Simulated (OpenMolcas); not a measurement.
# Ir⁶⁺ among point charges: CASSCF and CASPT2 levels and susceptibility, part 2 of 2

Aim: the splitting of the states of Ir⁶⁺ in the field of 4 point charges, its lowest levels with spin-orbit coupling and its magnetic susceptibility.

OpenMolcas 26.06; ANO-RCC-VDZP, DKH2, active space 3 electrons in 5 orbitals (5d), orbitals: per spin and parity. Surroundings: 4 point charges of -2 e arranged as a tetrahedron (Td), 2.22 Å from the ion.

## Step 5: State interaction with spin-orbit coupling

a.inp

```
&RASSI
NrOfJobIphs=2 10 40
1 2 3 4 5 6 7 8 9 10
1 2 3 4 5 6 7 8 9 10 11 12 13 14 15 16 17 18 19 20 21 22 23 24 25 26 27
28 29 30 31 32 33 34 35 36 37 38 39 40
IphNames
JOB001
JOB002
EJob
SpinOrbit
DIPRint=1.0
SOCoupling=1000.0
Subsets=2
Property=9
'ANGMOM' 1 'ANGMOM' 2 'ANGMOM' 3 'MLTPL  1' 1 'MLTPL  1' 2 'MLTPL  1' 3
'AMFI' 1 'AMFI' 2 'AMFI' 3
SOProperty=3
'ANGMOM' 1 'ANGMOM' 2 'ANGMOM' 3
```

What it wrote:

```text
SPIN-FREE ENERGIES:
  (Shifted by EMIN (a.u.) =     -17813.9496451108)

 SF State       Relative EMIN(au)   Rel lowest level(eV)    D:o, cm**(-1)      L_eff

     1             0.0000000000        0.0000000000              0.0000         3.0
     2             0.0000000000        0.0000000000              0.0000         3.0
     3             0.0000000000        0.0000000000              0.0000         3.0
     4             0.0064827764        0.1764053313           1422.8050         3.0
     5             0.0064827764        0.1764053313           1422.8050         3.0
     6             0.0064827764        0.1764053313           1422.8050         3.0
     7             0.0143851460        0.3914397642           3157.1746         3.0
     8             0.0711937278        1.9372800247          15625.2172         1.0
     9             0.0711937278        1.9372800247          15625.2172         1.0
    10             0.0711937278        1.9372800247          15625.2172         1.0
    11             0.0735445708        2.0012497237          16141.1676         4.0
    12             0.0735445708        2.0012497237          16141.1676         4.0
    13             0.0757223368        2.0605097534          16619.1319         4.0
    14             0.0757223368        2.0605097534          16619.1319         4.0
    15             0.0757223368        2.0605097534          16619.1319         4.0
    16             0.0768894482        2.0922684731          16875.2833         4.1
    17             0.0768894482        2.0922684731          16875.2833         4.1
    18             0.0768894482        2.0922684731          16875.2833         4.1
    19             0.0794440401        2.1617824611          17435.9514         4.0
    20             0.0964449845        2.6244017235          21167.2274         2.9
    21             0.0964449845        2.6244017235          21167.2274         2.9
    22             0.0964449845        2.6244017235          21167.2274         2.9
    23             0.0987821024        2.6879979423          21680.1655         5.0
    24             0.0987821024        2.6879979423          21680.1655         5.0
    25             0.0987821024        2.6879979423          21680.1655         5.0
    26             0.0996441862        2.7114564374          21869.3710         4.8
    27             0.0996441862        2.7114564374          21869.3710         4.8
    28             0.0996441862        2.7114564374          21869.3710         4.8
    29             0.1008204816        2.7434650673          22127.5380         4.9
    30             0.1008204816        2.7434650673          22127.5380         4.9
    31             0.1056168097        2.8739798017          23180.2104         4.0
    32             0.1056168097        2.8739798017          23180.2104         4.0
    33             0.1056168097        2.8739798017          23180.2104         4.0
    34             0.1102932669        3.0012326854          24206.5741         2.2
    35             0.1102932669        3.0012326854          24206.5741         2.2
    36             0.1113978902        3.0312910176          24449.0109         2.5
    37             0.1113978902        3.0312910176          24449.0109         2.5
    38             0.1113978902        3.0312910176          24449.0109         2.5
    39             0.1653138042        4.4984177771          36282.1862         3.0
    40             0.1653138042        4.4984177771          36282.1862         3.0
Eigenvalues of complex Hamiltonian:
   -----------------------------------
  (Shifted by EMIN (a.u.) =     -17813.9496451108)

 SO State       Relative EMIN(au)   Rel lowest level(eV)    D:o, cm**(-1)     J-value

     1            -0.0705265627        0.0000000000              0.0000         1.0
     2            -0.0705265627        0.0000000001              0.0000         1.3
     3            -0.0705265627        0.0000000000              0.0000         1.0
     4            -0.0705265627        0.0000000001              0.0000         1.3
     5            -0.0366257421        0.9224883250           7440.3701         2.0
     6            -0.0366257421        0.9224883250           7440.3701         2.0
     7            -0.0333192146        1.0124635201           8166.0690         1.4
     8            -0.0333192146        1.0124635201           8166.0690         1.5
     9            -0.0333192146        1.0124635202           8166.0690         2.4
    10            -0.0333192146        1.0124635202           8166.0690         2.4
    11            -0.0060738355        1.7538480557          14145.7386         2.8
    12            -0.0060738355        1.7538480557          14145.7386         2.8
    13            -0.0056901337        1.7642891142          14229.9514         2.9
    14            -0.0056901337        1.7642891142          14229.9514         2.8
    15            -0.0056901337        1.7642891141          14229.9514         2.7
    16            -0.0056901337        1.7642891141          14229.9514         2.7
    17            -0.0048661997        1.7867095008          14410.7840         2.8
    18            -0.0048661997        1.7867095008          14410.7840         2.8
    19             0.0107697551        2.2121855048          17842.4794         3.6
    20             0.0107697551        2.2121855048          17842.4794         3.6
    21             0.0110866540        2.2208087623          17912.0306         3.5
    22             0.0110866540        2.2208087623          17912.0306         3.5
    23             0.0110866540        2.2208087622          17912.0306         2.9
    24             0.0110866540        2.2208087622          17912.0306         2.9
    25             0.0157336674        2.3472604387          18931.9322         3.4
    26             0.0157336674        2.3472604387          18931.9322         3.3
    27             0.0157336674        2.3472604388          18931.9322         3.5
    28             0.0157336674        2.3472604388          18931.9322         3.5
    29             0.0177734655        2.4027661728          19379.6161         2.0
    30             0.0177734655        2.4027661727          19379.6161         2.1
    31             0.0177734655        2.4027661728          19379.6161         2.0
    32             0.0177734655        2.4027661727          19379.6161         2.1
    33             0.0296117174        2.7249014175          21977.8121         0.5
    34             0.0296117174        2.7249014175          21977.8121         0.5
    35             0.0602031228        3.5573359656          28691.8495         2.8
    36             0.0602031228        3.5573359656          28691.8495         2.8
    37             0.0603631287        3.5616899500          28726.9668         2.8
    38             0.0603631287        3.5616899500          28726.9668         2.8
    39             0.0603631287        3.5616899501          28726.9668         3.1
    40             0.0603631287        3.5616899501          28726.9668         3.0
    41             0.0623136883        3.6147673800          29155.0651         3.0
Weights of the five most important spin-orbit-free states for each spin-orbit state.

 SO State  Total energy (au)           Spin-free states, spin, and weights
 -------------------------------------------------------------------------------------------------------
    1        -0.070527       1 1.5  0.1755    3 1.5  0.1696    6 1.5  0.1601    5 1.5  0.1257    7 1.5  0.0794
    2        -0.070527       2 1.5  0.2027    4 1.5  0.1606    1 1.5  0.1155    5 1.5  0.1080    3 1.5  0.1056
    3        -0.070527       3 1.5  0.1790    1 1.5  0.1694    6 1.5  0.1593    5 1.5  0.1092    7 1.5  0.0794
    4        -0.070527       2 1.5  0.2082    4 1.5  0.1750    3 1.5  0.1109    1 1.5  0.1047    5 1.5  0.0944
    5        -0.036626       3 1.5  0.2279    1 1.5  0.2279    2 1.5  0.2279    6 1.5  0.0887    5 1.5  0.0887
    6        -0.036626       3 1.5  0.2279    1 1.5  0.2279    2 1.5  0.2279    6 1.5  0.0887    5 1.5  0.0887
    7        -0.033319       5 1.5  0.1941    4 1.5  0.1779    7 1.5  0.1700    3 1.5  0.1326    1 1.5  0.0969
    8        -0.033319       5 1.5  0.2053    7 1.5  0.1700    4 1.5  0.1622    1 1.5  0.1479    2 1.5  0.0960
    9        -0.033319       6 1.5  0.2186    7 1.5  0.1700    4 1.5  0.1286    2 1.5  0.1227    1 1.5  0.1145
   10        -0.033319       6 1.5  0.2142    7 1.5  0.1700    4 1.5  0.1446    3 1.5  0.1382    2 1.5  0.1159
   11        -0.006074       6 1.5  0.2031    4 1.5  0.2031    5 1.5  0.2031    3 1.5  0.0797    2 1.5  0.0797
   12        -0.006074       6 1.5  0.2031    4 1.5  0.2031    5 1.5  0.2031    3 1.5  0.0797    2 1.5  0.0797
```

These steps: 11 s of run time, 1 thread, shared host.

Spin-free states, with their symmetry labels:

| state | degeneracy | E (cm-1) | free-ion L (%) |
| --- | --- | --- | --- |
| 4T1 | 3 | 0 | F (100) |
| 4T2 | 3 | 1423 | F (100) |
| 4A2 | 1 | 3157 | F (100) |
| 4T1 | 3 | 15625 | P (100) |
| 2E | 2 | 16141 | G (85) |
| 2T2 | 3 | 16619 | G (98) |
| 2T1 | 3 | 16875 | G (93) |
| 2A1 | 1 | 17436 | G (100) |
| 2T1 | 3 | 21167 | P (65) |
| 2T1 | 3 | 21680 | H (96) |
| 2T2 | 3 | 21869 | H (89) |
| 2E | 2 | 22128 | H (89) |
| 2T1 | 3 | 23180 | H (63) |
| 2E | 2 | 24207 | D (95) |
| 2T2 | 3 | 24449 | D (89) |
| 2T1 | 3 | 36282 | F (99) |
| 2T2 | 3 | 36385 | F (100) |
| 2A2 | 1 | 36700 | F (100) |
| 2T2 | 3 | 57163 | D (100) |
| 2E | 2 | 57365 | D (100) |

With spin-orbit coupling:

| E (cm-1) | Degeneracy | Label | 2S+1 | g |
| --- | --- | --- | --- | --- |
| 0.0 | 4 | Γ8 | 4 |  |
| 7440 | 2 | Γ7 | 4 | 1.89 1.89 1.89 |
| 8166 | 4 | Γ8 | 4 |  |
| 14146 | 2 | Γ7 | 4 | 3.71 3.71 3.71 |
| 14230 | 4 | Γ8 | 4 |  |
| 14411 | 2 | Γ6 | 4 | 2.55 2.55 2.55 |
| 17842 | 2 | Γ6 | 4 | 4.24 4.24 4.24 |
| 17912 | 4 | Γ8 | 4 |  |
| 18932 | 4 | Γ8 | 4 |  |
| 19380 | 4 | Γ8 | 4 |  |
| 21978 | 2 | Γ6 | 4 | 2.13 2.13 2.13 |
| 28692 | 2 | Γ7 | 2 | 2.85 2.85 2.85 |
| 28727 | 4 | Γ8 | 2 |  |
| 29155 | 2 | Γ6 | 2 | 1.14 1.14 1.14 |
| 29924 | 4 | Γ8 | 2 |  |
| 30076 | 2 | Γ6 | 2 | 2.86 2.86 2.86 |
| 30690 | 4 | Γ8 | 2 |  |
| 31471 | 2 | Γ7 | 4 | 2.59 2.59 2.59 |
| 31510 | 4 | Γ8 | 4 |  |
| 35924 | 4 | Γ8 | 2 |  |
| 37868 | 2 | Γ6 | 2 | 1.22 1.22 1.22 |
| 39814 | 4 | Γ8 | 2 |  |
| 39824 | 2 | Γ6 | 2 | 3.95 3.95 3.95 |
| 40343 | 2 | Γ7 | 2 | 3.94 3.94 3.94 |

Principal g values are given for doublets only; a zero marks a field direction without first-order Zeeman splitting.

Powder χT (cm³ K/mol): 0.11 at 2 K, 0.11 at 5 K, 0.11 at 10 K, 0.11 at 20 K, 0.11 at 50 K, 0.11 at 100 K, 0.11 at 150 K, 0.12 at 200 K, 0.12 at 250 K, 0.12 at 300 K.

A ligand-field fit to the states below 45000 cm-1 gives 10Dq = -1750 cm-1, B = 965 cm-1 and C = 4044 cm-1 (C/B = 4.19), with a deviation of 14 cm-1.

Orbitals of the lowest block (energies include the constant potential of the surroundings):

| shell | space | energy (hartree) | mean occupation | ⟨r²⟩ (bohr²) |
| --- | --- | --- | --- | --- |
| 1s | inactive | -2807.4076 | 2.000 | 0.000388 |
| 2s | inactive | -497.8635 | 2.000 | 0.00633 |
| 2p | inactive | -434.7317 | 6.000 | 0.00529 |
| 3s | inactive | -119.7557 | 2.000 | 0.0413 |
| 3p | inactive | -100.8511 | 6.000 | 0.0421 |
| 3d | inactive | -79.0320 | 10.000 | 0.0352 |
| 4s | inactive | -27.7206 | 2.000 | 0.203 |
| 4p | inactive | -21.3737 | 6.000 | 0.229 |
| 4d | inactive | -13.2204 | 10.000 | 0.264 |
| 4f | inactive | -4.1579 | 14.000 | 0.337 |
| 5s | inactive | -5.2635 | 2.000 | 1.08 |
| 5p | inactive | -3.4270 | 6.000 | 1.35 |
| 5d | RAS2 |  | 3.000 | 2.21 |

## Step 6: CASPT2: IPEA 0.25, imaginary shift 0.1 (closed shells correlated: 4f 5s 5p)

a.inp

```
>>> COPY JOB001 $Project.JobIph
&CASPT2
Multistate=10 1 2 3 4 5 6 7 8 9 10
NoMult
Frozen=23
IPEA=0.25
Imaginary=0.1
MaxIter=60
WThr=0.0 0.3 0.05
PrWF=0.5
NoMix
>>> COPY JOB002 $Project.JobIph
&CASPT2
Multistate=40 1 2 3 4 5 6 7 8 9 10 11 12 13 14 15 16 17 18 19 20 21 22
23 24 25 26 27 28 29 30 31 32 33 34 35 36 37 38 39 40
NoMult
Frozen=23
IPEA=0.25
Imaginary=0.1
MaxIter=60
WThr=0.0 0.3 0.05
PrWF=0.5
NoMix
```

Launch:

```bash
$ OMP_NUM_THREADS=1 MOLCAS_MEM=1689 MOLCAS_PROJECT=a pymolcas a.inp > a.log
```

What it wrote:

```text
Orbital specifications:
      -----------------------

      Symmetry species                           1
                                                 a
      Frozen orbitals                           23
      Inactive orbitals                         11
      Active orbitals                            5
      Secondary orbitals                        20
      Deleted orbitals                           0
      Number of basis functions                 59
Type of calculation                        SS-CASPT2
      Fock operator                              state-specific
      IPEA shift                                 0.25
      Real shift                                 0.00
      Imaginary shift                            0.10
      The input orbitals will be transformed to quasi-canonical
Reference energy:      -17813.9496451108
      E2 (Non-variational):      -0.1899311055
      Shift correction:          -0.0000565579
      E2 (Variational):          -0.1899876634
      Total energy:          -17814.1396327742
      Residual norm:              0.0000001816
      Reference weight:           0.96956
      Contributions to the CASPT2 correlation energy
      Active & Virtual Only:         -0.0088773761
      One Inactive Excited:          -0.0712125029
      Two Inactive Excited:          -0.1098412265
Reference energy:      -17813.9496451108
      E2 (Non-variational):      -0.1903205005
      Shift correction:          -0.0000570918
      E2 (Variational):          -0.1903775923
      Total energy:          -17814.1400227031
      Residual norm:              0.0000002058
      Reference weight:           0.96940
      Contributions to the CASPT2 correlation energy
      Active & Virtual Only:         -0.0089693757
      One Inactive Excited:          -0.0713982091
      Two Inactive Excited:          -0.1099529158
::    CASPT2 Root  1     Total energy: -17814.13963277
::    CASPT2 Root  2     Total energy: -17814.14002270
::    CASPT2 Root  3     Total energy: -17814.13940317
::    CASPT2 Root  4     Total energy: -17814.13420648
::    CASPT2 Root  5     Total energy: -17814.13380536
::    CASPT2 Root  6     Total energy: -17814.13354471
::    CASPT2 Root  7     Total energy: -17814.12461486
::    CASPT2 Root  8     Total energy: -17814.07656225
::    CASPT2 Root  9     Total energy: -17814.07661420
::    CASPT2 Root 10     Total energy: -17814.07653577
Orbital specifications:
      -----------------------

      Symmetry species                           1
                                                 a
      Frozen orbitals                           23
      Inactive orbitals                         11
      Active orbitals                            5
      Secondary orbitals                        20
      Deleted orbitals                           0
      Number of basis functions                 59
Type of calculation                        SS-CASPT2
      Fock operator                              state-specific
      IPEA shift                                 0.25
      Real shift                                 0.00
      Imaginary shift                            0.10
      The input orbitals will be transformed to quasi-canonical
Reference energy:      -17813.8761005399
      E2 (Non-variational):      -0.1950609297
      Shift correction:          -0.0000669942
      E2 (Variational):          -0.1951279239
      Total energy:          -17814.0712284638
      Residual norm:              0.0000001600
      Reference weight:           0.96791
      Contributions to the CASPT2 correlation energy
      Active & Virtual Only:         -0.0110365411
      One Inactive Excited:          -0.0725176976
      Two Inactive Excited:          -0.1115066910
Reference energy:      -17813.8761005399
      E2 (Non-variational):      -0.1949745041
      Shift correction:          -0.0000641016
      E2 (Variational):          -0.1950386057
      Total energy:          -17814.0711391456
      Residual norm:              0.0000001568
      Reference weight:           0.96805
      Contributions to the CASPT2 correlation energy
      Active & Virtual Only:         -0.0109747023
      One Inactive Excited:          -0.0724936737
      Two Inactive Excited:          -0.1115061281
::    CASPT2 Root  1     Total energy: -17814.07122846
::    CASPT2 Root  2     Total energy: -17814.07113915
::    CASPT2 Root  3     Total energy: -17814.07029450
::    CASPT2 Root  4     Total energy: -17814.07029064
::    CASPT2 Root  5     Total energy: -17814.07029222
::    CASPT2 Root  6     Total energy: -17814.06887490
::    CASPT2 Root  7     Total energy: -17814.06887641
::    CASPT2 Root  8     Total energy: -17814.06887397
::    CASPT2 Root  9     Total energy: -17814.06707772
::    CASPT2 Root 10     Total energy: -17814.05271231
::    CASPT2 Root 11     Total energy: -17814.05293593
::    CASPT2 Root 12     Total energy: -17814.05284724
::    CASPT2 Root 13     Total energy: -17814.04522114
::    CASPT2 Root 14     Total energy: -17814.04519426
::    CASPT2 Root 15     Total energy: -17814.04521378
::    CASPT2 Root 16     Total energy: -17814.04510695
::    CASPT2 Root 17     Total energy: -17814.04512278
::    CASPT2 Root 18     Total energy: -17814.04509049
::    CASPT2 Root 19     Total energy: -17814.04314437
::    CASPT2 Root 20     Total energy: -17814.04308455
::    CASPT2 Root 21     Total energy: -17814.03998858
::    CASPT2 Root 22     Total energy: -17814.03990591
::    CASPT2 Root 23     Total energy: -17814.03998173
::    CASPT2 Root 24     Total energy: -17814.04174286
::    CASPT2 Root 25     Total energy: -17814.04152904
::    CASPT2 Root 26     Total energy: -17814.03987518
::    CASPT2 Root 27     Total energy: -17814.03989942
::    CASPT2 Root 28     Total energy: -17814.03987857
::    CASPT2 Root 29     Total energy: -17813.98816192
::    CASPT2 Root 30     Total energy: -17813.98817845
```

This run took 11 s in all on 1 thread, shared host.

SS-CASPT2: lowest energy less the reference's lowest, -0.1900 hartree; reference weights 0.964 to 0.970.

States without spin-orbit coupling:

| state | degeneracy | E (cm-1) | free-ion L (%) |
| --- | --- | --- | --- |
| 4T1 | 3 | 0 | F (100) |
| 4T2 | 3 | 1280 | F (100) |
| 4A2 | 1 | 3308 | F (100) |
| 4T1 | 3 | 13852 | P (100) |
| 2E | 2 | 15035 | G (85) |
| 2T2 | 3 | 15230 | G (98) |
| 2T1 | 3 | 15541 | G (93) |
| 2A1 | 1 | 15936 | G (100) |
| 2T1 | 3 | 19062 | P (65) |
| 2T1 | 3 | 20735 | H (96) |
| 2T2 | 3 | 20758 | H (89) |
| 2E | 2 | 21195 | H (89) |
| 2E | 2 | 21520 | D (95) |
| 2T1 | 3 | 21888 | H (63) |
| 2T2 | 3 | 21904 | D (89) |
| 2T1 | 3 | 33255 | F (99) |
| 2T2 | 3 | 33366 | F (100) |
| 2A2 | 1 | 33642 | F (100) |
| 2T2 | 3 | 52423 | D (100) |
| 2E | 2 | 52664 | D (100) |

With spin-orbit coupling:

| E (cm-1) | Degeneracy | Label | 2S+1 | g |
| --- | --- | --- | --- | --- |
| 0 | 4 | Γ8 | 4 |  |
| 7750 | 2 | Γ7 | 4 | 1.88 1.88 1.88 |
| 8450 | 4 | Γ8 | 4 |  |
| 14270 | 2 | Γ7 | 4 | 3.67 3.67 3.67 |
| 14470 | 4 | Γ8 | 4 |  |
| 14540 | 2 | Γ6 | 4 | 2.56 2.56 2.56 |
| 17410 | 4 | Γ8 | 4 |  |
| 17670 | 2 | Γ6 | 4 | 4.22 4.22 4.22 |
| 18440 | 4 | Γ8 | 4 |  |
| 18870 | 4 | Γ8 | 4 |  |
| 20630 | 2 | Γ6 | 4 | 2.12 2.12 2.12 |
| 27930 | 2 | Γ7 | 2 | 2.88 2.88 2.88 |
| 28200 | 4 | Γ8 | 2 |  |
| 28440 | 2 | Γ6 | 2 | 1.72 1.72 1.72 |
| 29420 | 2 | Γ6 | 2 | 3.45 3.45 3.45 |
| 29550 | 4 | Γ8 | 2 |  |
| 30050 | 2 | Γ7 | 4 | 2.58 2.58 2.58 |
| 30050 | 4 | Γ8 | 4 |  |
| 30450 | 4 | Γ8 | 2 |  |
| 34370 | 4 | Γ8 | 2 |  |
| 36540 | 2 | Γ6 | 2 | 1.25 1.25 1.25 |
| 39180 | 4 | Γ8 | 2 |  |
| 39340 | 2 | Γ6 | 2 | 3.94 3.94 3.94 |
| 39540 | 4 | Γ8 | 2 |  |

Powder χT (cm³ K/mol): 0.11 at 2 K, 0.11 at 5 K, 0.11 at 10 K, 0.11 at 20 K, 0.12 at 50 K, 0.12 at 100 K, 0.12 at 150 K, 0.12 at 200 K, 0.13 at 250 K, 0.13 at 300 K.

A ligand-field fit to the states below 45000 cm-1 gives 10Dq = -1728 cm-1, B = 873 cm-1 and C = 3784 cm-1 (C/B = 4.33), with a deviation of 401 cm-1.

## Step 7: The methods side by side

A. CASSCF
B. SS-CASPT2, IPEA 0.25, imaginary shift 0.1 (closed shells correlated: 4f 5s 5p)

| method | ground state | first state of that spin (cm-1) | first gap with spin-orbit (cm-1) | χT at 300 K |
| --- | --- | --- | --- | --- |
| A | 4T1 | 4T2 1423 | 7440.4 | 0.12 |
| B | 4T1 | 4T2 1280 | 7746.7 | 0.13 |

## Step 8: Outcome

This closing draws on all 2 parts.

| quantity | value |
| --- | --- |
| method | SS-CASPT2, IPEA 0.25, imaginary shift 0.1 (closed shells correlated: 4f 5s 5p) |
| spin-free ground state | 4T1, 3-fold in its orbital part |
| first state of the same spin within the active space | 4T2 at 1280 cm⁻¹ |
| lowest level | 4-fold Γ8 |
| next level | 7746.7 cm⁻¹ |
| χT at 300 K | 0.13 cm³ K/mol |
| effective moment at 300 K | 1.01 μB |

Cost by method:

| method | time of its own steps | time with the reference |
| --- | --- | --- |
| A. CASSCF | 11 s | 11 s |
| B. SS-CASPT2, IPEA 0.25, imaginary shift 0.1, +4f 5s 5p | 11 s | 22 s |

Times are of one thread on a shared host.

In words: The spin-free ground state (4T1) comes to 100 % from free-ion F terms and keeps the highest spin of the shell. χT at 300 K is 0.13, against 1.88 cm³ K/mol for the spin alone, so spin-orbit coupling lowers it. A ligand-field fit to the states below 45000 cm-1 gives 10Dq = -1728 cm-1, B = 873 cm-1 and C = 3784 cm-1 (C/B = 4.33), with a deviation of 401 cm-1. CASPT2 does not keep the components of a term degenerate, and the means are used. The field of point charges can differ much from that of real complexes. Point charges carry no covalency, so the field is a model and not that of real ligands.
